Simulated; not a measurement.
# NaGe+ (triplet): correlated methods under varied settings at distance Ge1–Na2 = 3.504 Å, part 2 of 2

Gaussian basis; the settings change from run to run. Earlier steps stand in the parts before.

## (7) MP2 on ROHF/STO-3G

in.yaml

```yaml
crystal:
  periodic: [false, false, false]
  atoms:
    - {symbol: Ge, position_ang: [0.000000, 0.000000, 0.000000]}
    - {symbol: Na, position_ang: [0.000000, 0.000000, 3.504000]}
basis:
  gaussian: {orbitals: STO-3G}
total_charge: 1
magnetization: {spin_polarized: false, initial_magnetization: 2}
correlation: {method: mp2, electrons: outside_noble_gas}
```

The run is started by

```sh
> dft run in.yaml --threads 1 --pin off --events-out ev --progress --plain --max-ram 2393MiB
```

The log of the run:

```text
Functional definition: HF
  name "HF"
  cite "Fock, Z. Phys. 61, 126 (1930) doi:10.1007/BF01340294"
  parent pbe
  exchange = exact_x
  correlation = 0
252 factors; integrals over basis functions are off by at most 5.5e-5 eV
mean field evaluation 1: about -60176.0239 eV, gradient 8.4e0 eV
mean field evaluation 2: about -60176.0247 eV, gradient 8.5e0 eV
mean field evaluation 4: about -60176.2282 eV, gradient 3.4e-1 eV
mean field evaluation 8: about -60176.2307 eV, gradient 1.3e-4 eV
mean field evaluation 16: about -60175.7116 eV, gradient 2.6e0 eV
mean field evaluation 32: about -60176.2298 eV, gradient 2.7e-1 eV
mean field -60176.23072745 eV, -2211.4356903196 hartree, gradient 1.1e-6 eV, S^2 2.000000; 9 other end points of the search recorded, 0 dependent functions left out
mean field evaluation 64: about -60176.1946 eV, gradient 3.9e-1 eV
19 core orbitals not correlated, not the lowest: weight in the atoms' cores, before any rotation towards them, 0.991 or more for the frozen orbitals, at most 0.009 for the correlated occupied ones
reference -60176.23072745 eV, -2211.4356903196 hartree; 3, 1 occupied and 5, 7 virtual orbitals, 252 factors
second order -0.19856877 eV of doubles, -0.00003679 eV of singles
Total energy: -60176.42933301 eV, -2211.4429889391 hartree
```

Run time: 0.57 s. Hardware: 1 thread of Arm Neoverse V1, shared host.

## (8) CCSDT(Q) on ROHF/aug-cc-pVDZ

in.yaml

```yaml
crystal:
  periodic: [false, false, false]
  atoms:
    - {symbol: Ge, position_ang: [0.000000, 0.000000, 0.000000]}
    - {symbol: Na, position_ang: [0.000000, 0.000000, 3.504000]}
basis:
  gaussian: {orbitals: aug-cc-pVDZ}
total_charge: 1
magnetization: {spin_polarized: false, initial_magnetization: 2}
hamiltonian: {pseudopotentials: {relativity: none}}
correlation: {method: ccsdt_q, electrons: outside_noble_gas}
accuracy: high
scf: {lower_state_search: full}
```

Launched as before.

The log of the run:

```text
Functional definition: HF
  name "HF"
  cite "Fock, Z. Phys. 61, 126 (1930) doi:10.1007/BF01340294"
  parent pbe
  exchange = exact_x
  correlation = 0
1099 factors; integrals over basis functions are off by at most 4.4e-9 eV
mean field evaluation 1: about -60871.0510 eV, gradient 6.6e0 eV
mean field evaluation 2: about -60871.0541 eV, gradient 6.6e0 eV
mean field evaluation 4: about -60871.2353 eV, gradient 3.3e-1 eV
mean field evaluation 8: about -60871.2363 eV, gradient 1.0e-4 eV
mean field evaluation 16: about -60870.4639 eV, gradient 5.2e0 eV
mean field evaluation 32: about -60870.6855 eV, gradient 3.8e-1 eV
mean field evaluation 64: about -60870.6327 eV, gradient 3.3e-4 eV
mean field evaluation 96: about -60871.1691 eV, gradient 2.8e0 eV
mean field evaluation 128: about -60871.2363 eV, gradient 6.6e-3 eV
mean field evaluation 160: about -60870.6327 eV, gradient 4.1e-3 eV
mean field evaluation 192: about -60865.9299 eV, gradient 1.5e-4 eV
mean field evaluation 224: about -60871.2363 eV, gradient 1.2e-2 eV
mean field evaluation 256: about -60870.6327 eV, gradient 2.7e-8 eV
mean field -60871.23627062 eV, -2236.9766729396 hartree, gradient 9.9e-8 eV, S^2 2.000000; 14 other end points of the search recorded, 0 dependent functions left out
mean field evaluation 288: about -60871.1062 eV, gradient 3.9e0 eV
determinant -60871.23627062 eV, -2236.9766729396 hartree, with singles and doubles -60872.89544717 eV, -2237.0376465530 hartree
determinant -60870.63266970 eV, -2236.9544910148 hartree, with singles and doubles -60872.32678405 eV, -2237.0167485687 hartree
determinant -60867.84432966 eV, -2236.8520214084 hartree, with singles and doubles -60869.32311773 eV, -2236.9063658677 hartree
19 core orbitals not correlated: weight in the atoms' cores, before any rotation towards them, 1.000 or more for the frozen orbitals, at most 0.000 for the correlated occupied ones
reference -60871.23627062 eV, -2236.9766729396 hartree; 3, 1 occupied and 41, 43 virtual orbitals, 1099 factors
second order -1.15833760 eV of doubles, -0.05391296 eV of singles
cycle   1  -1.52348323 eV  change   -3.1e-1 eV  update   5.3e-2
cycle   2  -1.67841410 eV  change   -1.5e-1 eV  update   2.2e-2
cycle   3  -1.68937308 eV  change   -1.1e-2 eV  update   4.7e-3
cycle   4  -1.69113180 eV  change   -1.8e-3 eV  update   1.5e-3
cycle   5  -1.69050427 eV  change    6.3e-4 eV  update   5.5e-4
cycle   6  -1.69021313 eV  change    2.9e-4 eV  update   2.1e-4
cycle   7  -1.69029914 eV  change   -8.6e-5 eV  update   9.4e-5
cycle   8  -1.69036926 eV  change   -7.0e-5 eV  update   4.2e-5
cycle   9  -1.69035681 eV  change    1.2e-5 eV  update   2.6e-5
cycle  10  -1.69034716 eV  change    9.6e-6 eV  update   1.5e-5
cycle  11  -1.69034746 eV  change   -3.0e-7 eV  update   9.2e-6
cycle  12  -1.69034781 eV  change   -3.5e-7 eV  update   4.9e-6
cycle  13  -1.69034859 eV  change   -7.7e-7 eV  update   1.9e-6
cycle  14  -1.69034863 eV  change   -4.6e-8 eV  update   3.3e-7
cycle  15  -1.69034857 eV  change    6.0e-8 eV  update   1.5e-7
cycle  16  -1.69034856 eV  change    1.4e-8 eV  update   6.6e-8
cycle  17  -1.69034855 eV  change    1.0e-8 eV  update   2.2e-8
cycle  18  -1.69034854 eV  change    4.9e-9 eV  update   1.4e-8
cycle  19  -1.69034854 eV  change    7.5e-9 eV  update   1.1e-8
cycle  20  -1.69034853 eV  change    4.1e-9 eV  update   4.2e-9
cycle  21  -1.69034853 eV  change   9.5e-10 eV  update   1.9e-9
cycle  22  -1.69034853 eV  change  -2.7e-10 eV  update   1.1e-9
cycle  23  -1.69034853 eV  change  -1.8e-10 eV  update  7.0e-10
cycle  24  -1.69034853 eV  change  -4.5e-11 eV  update  4.7e-10
perturbative correction -0.00084470 eV, -0.0000310423 hartree
Total energy: -60872.92746386 eV, -2237.0388231446 hartree
```

Wall time 22 s (1 thread of Arm Neoverse V1, shared host).

From the report: correlation -1.6912 eV; T1 0.021; largest double amplitude 0.08.

## (9) CASSCF(2,9)/def2-SVP

in.yaml

```yaml
crystal:
  periodic: [false, false, false]
  atoms:
    - {symbol: Ge, position_ang: [0.000000, 0.000000, 0.000000]}
    - {symbol: Na, position_ang: [0.000000, 0.000000, 3.504000]}
basis:
  gaussian: {orbitals: def2-SVP}
total_charge: 1
magnetization: {spin_polarized: false, initial_magnetization: 2}
correlation: {active_space: {window: {electrons: 2, orbitals: 9}}}
accuracy: high
```

Launched as before.

The log of the run:

```text
Functional definition: HF
  name "HF"
  cite "Fock, Z. Phys. 61, 126 (1930) doi:10.1007/BF01340294"
  parent pbe
  exchange = exact_x
  correlation = 0
745 factors; integrals over basis functions are off by at most 4.5e-9 eV
mean field evaluation 1: about -60863.0984 eV, gradient 8.7e0 eV
mean field evaluation 2: about -60863.1058 eV, gradient 8.7e0 eV
mean field evaluation 4: about -60863.2589 eV, gradient 4.2e-1 eV
mean field evaluation 8: about -60863.2609 eV, gradient 4.4e-4 eV
mean field evaluation 16: about -60862.7434 eV, gradient 4.9e0 eV
mean field evaluation 32: about -60862.6750 eV, gradient 1.0e-8 eV
mean field evaluation 64: about -60863.2605 eV, gradient 2.5e-1 eV
mean field -60863.26088164 eV, -2236.6835828005 hartree, gradient 8.4e-8 eV, S^2 2.000000; 9 other end points of the search recorded, 0 dependent functions left out
reference -60863.26088164 eV, -2236.6835828005 hartree; 22, 20 occupied and 25, 27 virtual orbitals, 745 factors
state -60863.41891009 eV, -2236.6893902388 hartree
Total energy: -60863.41891009 eV, -2236.6893902388 hartree
```

Wall time 17 s (1 thread of Arm Neoverse V1, shared host).

From the report: 81 determinants; active occupations 0.99, 0.99, 0.00, 0.00, 0.00, 0.00, 0.00, 0.00, 0.00.

## (10) CCSDT/aug-cc-pVDZ

in.yaml

```yaml
crystal:
  periodic: [false, false, false]
  atoms:
    - {symbol: Ge, position_ang: [0.000000, 0.000000, 0.000000]}
    - {symbol: Na, position_ang: [0.000000, 0.000000, 3.504000]}
basis:
  gaussian: {orbitals: aug-cc-pVDZ}
total_charge: 1
magnetization: {spin_polarized: false, initial_magnetization: 2}
hamiltonian: {xc: {name: PBE0}}
correlation: {method: ccsdt, electrons: outside_noble_gas}
output: {forces: true}
```

Launched as before.

The log of the run:

```text
Functional definition: PBE0
  name "PBE0"
  cite "Adamo & Barone, J. Chem. Phys. 110, 6158 (1999) doi:10.1063/1.478522"
  cite "Perdew, Burke & Ernzerhof, Phys. Rev. Lett. 77, 3865 (1996) doi:10.1103/PhysRevLett.77.3865"
  parent pbe
  parameter a = 0.25
  parameter kappa = 0.804
  parameter beta = 0.06672455060314922
  exchange = (1 - a)*pbe_x(kappa = kappa, mu = beta*pi^2/3) + a*exact_x
  correlation = pbe_c(beta = beta)
1104 factors; integrals over basis functions are off by at most 2.2e-7 eV
mean field evaluation 1: about -60915.5095 eV, gradient 1.0e1 eV
mean field evaluation 2: about -60915.5109 eV, gradient 1.0e1 eV
mean field evaluation 4: about -60916.1671 eV, gradient 5.2e-1 eV
mean field evaluation 8: about -60916.1707 eV, gradient 3.7e-2 eV
mean field evaluation 16: about -60916.1708 eV, gradient 2.0e-5 eV
mean field evaluation 32: about -60916.1708 eV, gradient 2.9e-6 eV
mean field -60916.17075182 eV, -2238.6279846657 hartree, gradient 2.9e-6 eV, S^2 2.000000; 2 other end points of the search recorded, 0 dependent functions left out
mean field evaluation 64: about -60870.9983 eV, gradient 6.2e0 eV
19 core orbitals not correlated: weight in the atoms' cores, before any rotation towards them, 1.000 or more for the frozen orbitals, at most 0.000 for the correlated occupied ones
reference -60871.03318325 eV, -2236.9692096162 hartree; 3, 1 occupied and 41, 43 virtual orbitals, 1104 factors
second order -1.16636494 eV of doubles, -0.09317411 eV of singles
cycle   1  -1.57284816 eV  change   -3.1e-1 eV  update   5.5e-2
cycle   2  -1.72918298 eV  change   -1.6e-1 eV  update   2.3e-2
cycle   3  -1.73912585 eV  change   -9.9e-3 eV  update   5.1e-3
cycle   4  -1.74085858 eV  change   -1.7e-3 eV  update   1.7e-3
cycle   5  -1.74015889 eV  change    7.0e-4 eV  update   6.2e-4
cycle   6  -1.73972596 eV  change    4.3e-4 eV  update   2.4e-4
cycle   7  -1.73977627 eV  change   -5.0e-5 eV  update   1.0e-4
cycle   8  -1.73982919 eV  change   -5.3e-5 eV  update   3.9e-5
cycle   9  -1.73982029 eV  change    8.9e-6 eV  update   2.2e-5
cycle  10  -1.73981143 eV  change    8.9e-6 eV  update   1.0e-5
cycle  11  -1.73981096 eV  change    4.7e-7 eV  update   4.9e-6
cycle  12  -1.73981111 eV  change   -1.4e-7 eV  update   1.8e-6
cycle  13  -1.73981190 eV  change   -7.9e-7 eV  update   6.7e-7
cycle  14  -1.73981199 eV  change   -9.3e-8 eV  update   2.2e-7
the calculation of the forces begins
Total energy: -60872.77299524 eV, -2237.0331465277 hartree
Atom 0 at     0.000000     0.000000     0.000000 Å, force    -0.000000    -0.000000     0.107722 eV/Å
Atom 1 at     0.000000     0.000000     3.504000 Å, force     0.000000     0.000000    -0.107722 eV/Å
Dipole moment:    -0.000000    -0.000000     2.038726 e Å
```

Wall time 43 s (1 thread of Arm Neoverse V1, shared host); peak memory 0.42 GiB.

From the report: correlation -1.7398 eV; T1 0.031; largest double amplitude 0.08. The orbitals are Kohn-Sham ones, so correlation energy and T1 don't compare with those on Hartree-Fock orbitals.

## (11) All runs side by side

```
                                                     level         correlated  functions  energy (eV)    time
                                CCSD(T) on UHF/aug-cc-pVDZ            valence         63  -60873.4588    11 s
CCSD on UHF/STO-3G (beside a point charge, relativity set)  outside noble gas         27  -60641.8122  0.84 s
               CASSCF(10,7)/STO-3G (beside a point charge)                            27  -60173.6988   1.7 s
                                        MP2 on UHF/cc-pVDZ            valence         45  -60872.8402   2.2 s
                                      CASSCF(4,7)/def2-SVP                            47  -60864.2741   7.5 s
                                        MP2 on ROHF/STO-3G  outside noble gas         27  -60176.4293  0.57 s
                              CCSDT(Q) on ROHF/aug-cc-pVDZ  outside noble gas         63  -60872.9275    22 s
                                      CASSCF(2,9)/def2-SVP                            47  -60863.4189    17 s
                      CCSDT/aug-cc-pVDZ (on PBE0 orbitals)  outside noble gas         63  -60872.7730    43 s
```

## (12) Summary of results

This closing draws on all 2 parts.

```
quantity                                       value
    runs                                           9
quickest                  MP2 on ROHF/STO-3G, 0.57 s
 slowest  CCSDT/aug-cc-pVDZ (on PBE0 orbitals), 43 s
```

Total energies in different bases, with other cores or another treatment of relativity can't be set against each other. CCSDT/aug-cc-pVDZ (on PBE0 orbitals) took 75 times as long as MP2 on ROHF/STO-3G; the jobs differ in more than the method.
